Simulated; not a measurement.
# RbLaS2: response to strain, part 2 of 2

Aim: deform RbLaS2 (zz strain of +2 %) and compute stress, forces and field gradients with LAPW, PAW and all-electron datasets made for the crystal.

DFT LDA; a database cell (COD). «Crystal datasets» are all-electron PAW datasets made for this crystal. Earlier steps stand in the parts before.

## 5. Datasets made for this crystal

Input file input.yaml:

```yaml
crystal:
  lattice:
    - [2.1480010534, 1.2401489864, 7.7961966]
    - [-2.1480010534, 1.2401489864, 7.7961966]
    - [0.0, -2.4802979728, 7.7961966]
  atoms:
    - { symbol: Rb, position: [0.0, 0.0, 0.0] }
    - { symbol: La, position: [0.5, 0.5, 0.5] }
    - { symbol: S, position: [0.2337, 0.2337, 0.2337] }
    - { symbol: S, position: [0.7663, 0.7663, 0.7663] }
kpoints:
  mp_grid: { grid: [7, 7, 7] }
scf:
  occupations: { method: fermi_dirac, width: 0.01 }
hamiltonian:
  xc: lda
  pseudopotentials: { kind: all_electron, datasets: crystal }
output:
  forces: true
  stress: true
  eigenvalues: true
  efg: { contact_densities: true }
```

Run with:

```sh
$ dft run input.yaml --threads 1 --pin off --max-ram 4096MiB --backend cpu --events-out ev --progress --plain --runs-dir out
```

Standard output:

```text
basis.fft_grid_basis auto: the FFT boxes are laid along the combinations [[1, 0, -1], [0, 1, -1], [0, 0, 1]] of the cell's own vectors, 4.296, 4.296 and 8.181 Å long. The dense box has 24×24×45 points. Along the cell's own vectors, as sized, it would have 45×45×45, 3.52 times as many. Of the 12 symmetry operations that the crystal satisfies within crystal.symmetry.tolerance (time reversal apart; of a slab, those that keep its plane) the dense box along the cell's own vectors carries 12, and the one as laid loses 8 of those. basis.fft_grid_basis: typed keeps the cell's own vectors: state it where this run's energies or levels are differenced outside the engine with another run's, or held beside a run that keeps those vectors.
hamiltonian.pseudopotentials.datasets: crystal makes datasets for this crystal and solves the spheres of its atoms anew in each pass: cutoff 240.0 eV, the density's 960.0 eV; for an error of 0.50 meV an atom under PBE, 2.0 meV for the cell; an energy difference from a run of another recipe may be off by several times the error for the cell, under r2SCAN by more, where some 0.1 meV an atom stays at smaller errors; S in spheres of 1.376 Å, 6 of its electrons in bands; Rb in spheres of 1.376 Å, 9 of its electrons in bands; La in spheres of 1.376 Å, 11 of its electrons in bands
Rb, La: output.efg is read without spin–orbit coupling, which moves field gradients at and beside such atoms by some per cent and up to a factor of two; PAW files take it under magnetization.noncollinear and magnetization.spin_orbit
Engine: dft
Pseudopotentials: kind: all_electron
Pseudopotential: Rb, paw, valence charge 9, recommended cutoff 240 eV (normal), Koelling and Harmon's equation, gaussian nucleus
Pseudopotential: La, paw, valence charge 11, recommended cutoff 240 eV (normal), Koelling and Harmon's equation, gaussian nucleus
Pseudopotential: S, paw, valence charge 6, recommended cutoff 240 eV (normal), Koelling and Harmon's equation, gaussian nucleus
Functional definition: SPW92
  exchange = slater_x
  correlation = pw_c
Crystal: 4 atoms, lattice volume = 124.607 Å³
Basis set: ecut = 240 eV, 1075 PW (Γ), FFT grids on a1−a3, a2−a3, a3
Bands: 20, of which v1, the nominal top of the filled ones, is band 16 counted from 1 (15 counted from 0)
Symmetry: 12 space group operations
Space group: R-3m (ITA 166), of the structure as read, at distance tolerance 5.0e-5 Å
k-points: 44 of 343
Non-local potential: Rb, projectors of the file, l = 0: 2, l = 1: 2, l = 2: 2
Non-local potential: La, projectors of the file, l = 0: 2, l = 1: 2, l = 2: 1, l = 3: 2
Non-local potential: S, projectors of the file, l = 0: 1, l = 1: 1, l = 2: 2
PAW form: soft (Blöchl's): semilocal exchange-correlation on the pseudo side does not see the compensation charge
PAW one-centre angular grid: Rb, 110 points (default); XC on its mesh's 1897 points in the sphere
PAW one-centre angular grid: La, 590 points (default); XC on its mesh's 1849 points in the sphere
PAW one-centre angular grid: S, 110 points (default); XC on its mesh's 1989 points in the sphere
Initial density: superposition of atomic densities (neutral atoms: chi_scale 0, normalization atom)
Initial wavefunctions: pseudopotential atomic-orbital guess
Functional: x = slater, c = lda
iter 1 solved again at ethr=1.30e-2 eV; its pass at ethr=1.00e-1 eV (dr2=4.17e0 eV) is discarded
SCF iter   1: F=—  HF=-333629.768987 eV  |F-HF|=—  |Δ(HF+E_count)|=         —  Δρ=3.31e-2  dr2=3.75e0  ethr=1.30e-2  ⟨swp⟩=4.5  Hψ=4870  notcnv=0
preconditioner: auto → Resta (q_TF=auto, 2.175 Å⁻¹)  ε∞=3.9  [insulator: Δε(μ)=3.379 eV  Ē_g=10.334 eV  σ=0.010 eV  W_gap=1.00  n_scr=28 (ndim 8)  ℏωp=17.6 eV  f_vac=0.000  D(μ)=0.00/eV (n_scr^D=0)  ε∞_Penn≈3.9]
SCF iter   2: F=—  HF=-333628.798230 eV  |F-HF|=—  |Δ(HF+E_count)|=   9.71e-1  Δρ=1.41e-2  dr2=7.06e-1  ethr=1.17e-2  ⟨swp⟩=3.3  Hψ=2083  notcnv=0  defer=5
iter 3 solved again at ethr=2.08e-4 eV; its pass at ethr=2.21e-3 eV (dr2=6.66e-2 eV) is discarded
SCF iter   3: F=—  HF=-333628.622564 eV  |F-HF|=—  |Δ(HF+E_count)|=   1.76e-1  Δρ=6.02e-3  dr2=6.83e-2  ethr=2.08e-4  ⟨swp⟩=5.6  Hψ=4950  notcnv=1  defer=74
SCF iter   4: F=—  HF=-333628.608679 eV  |F-HF|=—  |Δ(HF+E_count)|=   1.39e-2  Δρ=1.54e-3  dr2=5.67e-3  ethr=2.08e-4  ⟨swp⟩=5.4  Hψ=2364  notcnv=0  defer=103
SCF iter   5: F=—  HF=-333628.609628 eV  |F-HF|=—  |Δ(HF+E_count)|=   9.50e-4  Δρ=4.01e-4  dr2=3.43e-4  ethr=1.77e-5  ⟨swp⟩=6.2  Hψ=3033  notcnv=0  defer=117
SCF iter   6: F=—  HF=-333628.609725 eV  |F-HF|=—  |Δ(HF+E_count)|=   9.64e-5  Δρ=2.13e-4  dr2=8.59e-5  ethr=1.07e-6  ⟨swp⟩=5.8  Hψ=3007  notcnv=0  defer=84
SCF iter   7: F=—  HF=-333628.609728 eV  |F-HF|=—  |Δ(HF+E_count)|=   3.32e-6  Δρ=6.94e-5  dr2=1.20e-5  ethr=2.69e-7  ⟨swp⟩=5.1  Hψ=2672  notcnv=0  defer=50
SCF iter   8: F=—  HF=-333628.609730 eV  |F-HF|=—  |Δ(HF+E_count)|=   1.74e-6  Δρ=3.98e-5  dr2=4.51e-6  ethr=3.76e-8  ⟨swp⟩=3.9  Hψ=1785  notcnv=0  defer=36
SCF iter   9: F=—  HF=-333628.609729 eV  |F-HF|=—  |Δ(HF+E_count)|=   4.60e-7  Δρ=7.86e-6  dr2=1.21e-7  ethr=1.41e-8  ⟨swp⟩=4.6  Hψ=2134  notcnv=0  defer=28
SCF iter  10: F=—  HF=-333628.609729 eV  |F-HF|=—  |Δ(HF+E_count)|=   5.90e-8  Δρ=2.41e-6  dr2=9.90e-9  ethr=3.79e-10  ⟨swp⟩=4.9  Hψ=2688  notcnv=0  defer=20
SCF iter  11: F=—  HF=-333628.609764 eV  |F-HF|=—  |Δ(HF+E_count)|=   3.50e-5  Δρ=1.10e-5  dr2=2.43e-8  ethr=3.09e-11  ⟨swp⟩=5.9  Hψ=3377  notcnv=0  defer=9  reapply=1
SCF iter  12: F=-333628.609764 eV  HF=-333628.609764 eV  |F-HF|=3.49e-9  |Δ(HF+E_count)|=   3.22e-8  Δρ=2.12e-6  dr2=3.91e-9  ethr=3.09e-11  ⟨swp⟩=4.1  Hψ=2002  notcnv=0  defer=7
SCF 1 converged in 12 iterations: F = -333628.609766 eV  dr2 = 3.91e-9
  Residual-converged pass: ⟨swp⟩=4.3  Hψ=2589  notcnv=0  max |occ|·‖R‖ = 6.6e-6 eV (tolerance 6.7e-6 eV)  dr2=3.86e-9  dr2_onsite=2.53e-8  max |Δocc| = 0.0e0
SCF converged after 12 iterations
Free energy (F): -333628.609766 eV
Harris-Foulkes:  -333628.609766 eV  (|F-HF|=3.49e-9)
Internal energy: -333628.609766 eV  (E = F + TS)
E sigma→0 (E₀):  -333628.609766 eV
Past the cutoff: the bands carry plane waves up to 1.75 times it, of which those up to 1.5 times it add -0.000092 eV an atom, each by itself; the spheres take 0.000060 eV an atom off the energy for waves past 1.75 times it
By the cutoff:   a pressure is off by up to 0.004 GPa (1.2 times the spheres' own share and the shells' term, over an atom's volume, and 0.004 GPa: a bound that held against runs at twice the plane waves)
Past the cutoffs: a stress includes 0.0003 GPa for waves and charges beyond them, in addition to the slope of what the spheres take
In the spheres:  the bands' charges fall short by 5.6e-7 e at most (sound up to 1e-3)
Fermi energy:    7.664671 eV
--- Per-component energies (eV) ---
  The terms above E_closure are by the made datasets' own strengths, without shells solved beside the bands.
--- Forces (eV/Å), atoms counted from 1 ---
  atom   1  Rb     0.00000000     0.00000000    -0.00000000
  atom   2  La    -0.00000000    -0.00000000     0.00000000
  atom   3  S     -0.00000000    -0.00000000    -0.34836300
  atom   4  S      0.00000000     0.00000000     0.34836300
  max |Σ_I F_I| component: 2.47e-31 eV/Å
--- Stress (GPa, compression-positive) ---
       -3.232708      -0.000000      -0.000000
        0.000000      -3.232708      -0.000000
       -0.000000      -0.000000      -4.245201
  P = ⅓ Tr σ = -3.5702 GPa (-35.702 kbar)
--- PAW observables at the nuclei: V_zz in 10²¹ V/m², potentials from the cell's mean, atoms counted from 1 ---
  atom   1  Rb V_zz =    -4.501111   η = 0.0000   by run symmetry: allowed
            electrostatic potential = -5302.432656 V   contact ρ = 360389.454009 e/Å³
  atom   2  La V_zz =    +5.202059   η = 0.0000   by run symmetry: allowed
            electrostatic potential = -9866.060752 V   contact ρ = 2237948.633520 e/Å³
  atom   3  S  V_zz =    +0.681072   η = 0.0000   by run symmetry: allowed
            electrostatic potential = -1630.687106 V   contact ρ = 19620.648610 e/Å³
  atom   4  S  V_zz =    +0.681072   η = 0.0000   by run symmetry: allowed
            electrostatic potential = -1630.687106 V   contact ρ = 19620.648610 e/Å³
--- Band table (eV; the first three rows and the last of 44) ---
  k-point 0: bands = ["-24.5933", "-19.0132", "-8.5401", "-8.1111", "-8.1111", "-4.0754", "-3.7998", "-3.0154", "-3.0154", "-2.5460", "4.2733", "5.1444", "5.1444", "6.1997", "6.4402", "6.4402", "9.8062", "9.8687"]
  k-point 1: bands = ["-24.5875", "-19.0084", "-8.5009", "-8.2381", "-8.1302", "-3.9649", "-3.7972", "-3.0411", "-3.0323", "-2.6403", "4.4925", "5.1041", "5.2241", "5.9184", "6.2673", "6.3261", "9.6340", "10.0013"]
  k-point 2: bands = ["-24.5745", "-18.9976", "-8.5121", "-8.3914", "-8.1728", "-3.9441", "-3.6710", "-3.0699", "-3.0485", "-2.8054", "4.7614", "5.0196", "5.3533", "5.4304", "6.1618", "6.2394", "9.4219", "9.9474"]
  k-point 43: bands = ["-24.5875", "-19.0085", "-8.4976", "-8.2387", "-8.1303", "-4.1802", "-3.5060", "-3.0323", "-2.9901", "-2.7726", "4.7567", "4.8845", "5.2475", "5.9609", "6.0730", "6.2816", "9.4931", "9.9998"]
```

It took 27 s on 1 thread of Arm Neoverse V1, shared host; peak memory 0.75 GiB.

Read from it: pressure -3.57 GPa; gap on the k mesh 2.46 eV (an odd mesh misses the zone boundary); largest force 0.348 eV/Å; Vzz Rb1 -4.50 (η = 0.00), La2 5.20 (η = 0.00), S3 0.68 (η = 0.00) (10²¹ V/m²).

## 6. Stress and forces compared

Stress (GPa, compression positive):

```
          method     xx     yy     zz    yz    xz    xy
            LAPW  -3.23  -3.23  -4.25  0.00  0.00  0.00
             PAW  -3.25  -3.25  -4.26  0.00  0.00  0.00
crystal datasets  -3.23  -3.23  -4.25  0.00  0.00  0.00
```

Forces (eV/Å):

```
atom  LAPW x  LAPW y  LAPW z  PAW x  PAW y   PAW z  crystal datasets x  crystal datasets y  crystal datasets z
 Rb1   0.000   0.000   0.000  0.000  0.000   0.000               0.000               0.000               0.000
 La2   0.000   0.000   0.000  0.000  0.000   0.000               0.000               0.000               0.000
  S3   0.000   0.000  -0.348  0.000  0.000  -0.351               0.000               0.000              -0.348
  S4   0.000   0.000   0.348  0.000  0.000   0.351               0.000               0.000               0.348
```

| method | pressure (GPa) | gap on the k mesh (eV) | largest force (eV/Å) | Vzz Rb1 (10²¹ V/m²) | Vzz La2 (10²¹ V/m²) | Vzz S3 (10²¹ V/m²) | SCF cycles, by the record's count |
| --- | --- | --- | --- | --- | --- | --- | --- |
| LAPW | -3.57 | 2.46 | 0.348 | – | – | – | 10 |
| PAW | -3.58 | 2.46 | 0.351 | -4.52 | 5.11 | 0.68 | 7 |
| crystal datasets | -3.57 | 2.46 | 0.348 | -4.50 | 5.20 | 0.68 | 12 |

## 7. Results

This closing draws on all 2 parts.

```
                                 quantity                                              value
                                 pressure  LAPW -3.57, PAW -3.58, crystal datasets -3.57 GPa
largest shear or deviatoric stress (LAPW)                                           0.68 GPa
```

The largest part of the stress beyond the pressure is 0.68 GPa in size, in the zz component; the atoms are carried along and not relaxed. No run of the undeformed cell stands beside it, so pressure and stress hold what the given cell had before the change, as far as its symmetry allows. PAW: stress within 0.02 GPa of LAPW, forces within 3 meV/Å. Crystal datasets: stress within 0.01 GPa of LAPW, forces within 1 meV/Å. Spin-orbit coupling is left out, though the cell holds La; in elements this heavy it can shift bands and gaps by tenths of an eV.

The gaps are Kohn-Sham values of a semilocal functional, not quasiparticle or optical gaps. Such gaps usually fall short of the measured ones.
